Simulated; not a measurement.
Geometry optimisation, DFT PBE-D3(BJ), scalar-relativistic, plane waves, PAW.

input.yaml

```yaml
crystal:
  lattice:
    - [5.846359, 0.0, 0.0]
    - [0.0, 5.308, 0.0]
    - [0.0, 0.0, 17.709827]
  atoms:
    - { symbol: Si, position: [0.0, 0.0, 0.0564658] }
    - { symbol: Si, position: [0.5, 0.25, 0.0564658] }
    - { symbol: O, position: [0.0, 0.0, 0.1573503] }
    - { symbol: O, position: [0.1944, 0.25, 0.0564658] }
    - { symbol: O, position: [0.5, 0.0, 0.1206411] }
    - { symbol: O, position: [0.8056, 0.25, 0.0564658] }
    - { symbol: Si, position: [0.5, 0.0, 0.2215256] }
    - { symbol: Si, position: [0.0, 0.25, 0.2215256] }
    - { symbol: O, position: [0.5, 0.0, 0.3224101] }
    - { symbol: O, position: [0.6944, 0.25, 0.2215256] }
    - { symbol: O, position: [0.0, 0.0, 0.2857008] }
    - { symbol: O, position: [0.3056, 0.25, 0.2215256] }
    - { symbol: Si, position: [0.0, 0.5, 0.0564658] }
    - { symbol: Si, position: [0.5, 0.75, 0.0564658] }
    - { symbol: O, position: [0.0, 0.5, 0.1573503] }
    - { symbol: O, position: [0.1944, 0.75, 0.0564658] }
    - { symbol: O, position: [0.5, 0.5, 0.1206411] }
    - { symbol: O, position: [0.8056, 0.75, 0.0564658] }
    - { symbol: Si, position: [0.5, 0.5, 0.2215256] }
    - { symbol: Si, position: [0.0, 0.75, 0.2215256] }
    - { symbol: O, position: [0.5, 0.5, 0.3224101] }
    - { symbol: O, position: [0.6944, 0.75, 0.2215256] }
    - { symbol: O, position: [0.0, 0.5, 0.2857008] }
    - { symbol: O, position: [0.3056, 0.75, 0.2215256] }
    - { symbol: Ge, position: [0.6641392, 0.1877623, 0.4522815] }
    - { symbol: H, position: [0.8901839, 0.2968329, 0.4235127] }
    - { symbol: H, position: [0.4655465, 0.3487253, 0.4235127] }
    - { symbol: H, position: [0.636927, -0.0821557, 0.4235127] }
    - { symbol: H, position: [0.6641392, 0.1877623, 0.5386742] }
basis:
  ecutwfc: 420.0
kpoints:
  mp_grid: { grid: [3, 3, 1] }
hamiltonian:
  xc: pbe
  dispersion: d3bj
  pseudopotentials: { kind: paw, paw: { folder: soft_1 } }
scf:
  occupations: { method: fermi_dirac, width: 0.02 }
  lower_state_search: "off"
relax:
  f_tol: 0.03
  max_steps: 60
  adjacent_minimum: "off"
  constraints: [{ sites: [0, 1, 3, 5, 12, 13, 15, 17] }]
```

Launched with:

```bash
$ dft run input.yaml --threads 4 --pin off --max-ram 10240MiB --backend cpu --events-out ev --progress --plain --runs-dir out
```

Q: Where does it end, and by what steps?

A: The run converged. The force dipped under the threshold on the way, but the program's further checks kept it going. Limits of this set-up: coarse k mesh, thin slab, slab without dipole correction, a typed lattice constant that wasn't relaxed here. After 23 steps the energy has fallen by 4.924 eV; H28 moved furthest, 2.14 Å. Joined: O9–O21 (2.65 → 1.44 Å).

```csv
step,energy less start (eV),largest force component (eV/Å),accepted
0,0.0000,4.906,yes
1,-0.8956,3.673,yes
2,-2.4009,1.853,yes
3,-3.6870,2.679,yes
4,-4.5421,1.125,yes
5,-4.7264,0.521,yes
6,-4.7792,0.410,yes
7,-4.8257,0.144,yes
8,-4.8454,0.095,yes
9,-4.8556,0.097,yes
10,-4.8614,0.079,yes
11,-4.8675,0.091,yes
12,-4.8740,0.058,yes
13,-4.8824,0.051,yes
14,-4.8923,0.045,yes
15,-4.9021,0.050,yes
16,-4.9107,0.058,yes
17,-4.9169,0.065,yes
18,-4.9196,0.069,yes
19,-4.9216,0.026,yes
20,-4.9216,0.026,yes
21,-4.9228,0.022,yes
22,-4.9235,0.019,yes
23,-4.9237,0.016,yes
```

```xyz
29
Lattice="5.8464 0.0000 0.0000 0.0000 5.3080 0.0000 0.0000 0.0000 17.7098" Properties=species:S:1:pos:R:3
Si 0.000 0.000 1.000
Si 2.923 1.327 1.000
O 0.001 0.025 2.739
O 1.137 1.327 1.000
O 2.923 0.012 2.005
O 4.710 1.327 1.000
Si 2.924 -0.051 4.313
Si 0.001 1.330 4.146
O 2.923 -0.610 5.982
O 4.012 1.327 4.169
O 0.001 -0.026 5.111
O 1.836 1.327 4.169
Si 0.000 2.654 1.000
Si 2.923 3.981 1.000
O 0.000 2.629 2.739
O 1.137 3.981 1.000
O 2.924 2.641 2.009
O 4.710 3.981 1.000
Si 2.924 2.705 4.306
Si 0.001 3.982 4.062
O 2.924 3.256 5.978
O 4.046 3.983 3.861
O 0.001 2.684 5.111
O 1.801 3.982 3.861
Ge 5.790 0.639 8.253
H 7.088 1.202 7.663
H 4.571 1.311 7.612
H 5.730 -0.884 8.085
H 5.774 0.964 9.768
```

Whether the end is a true minimum wasn't checked by a vibrational analysis.

Time of the run: 3.2 min on 4 threads of Arm Neoverse V1, with other jobs on the host, peak memory 1.3 GiB.
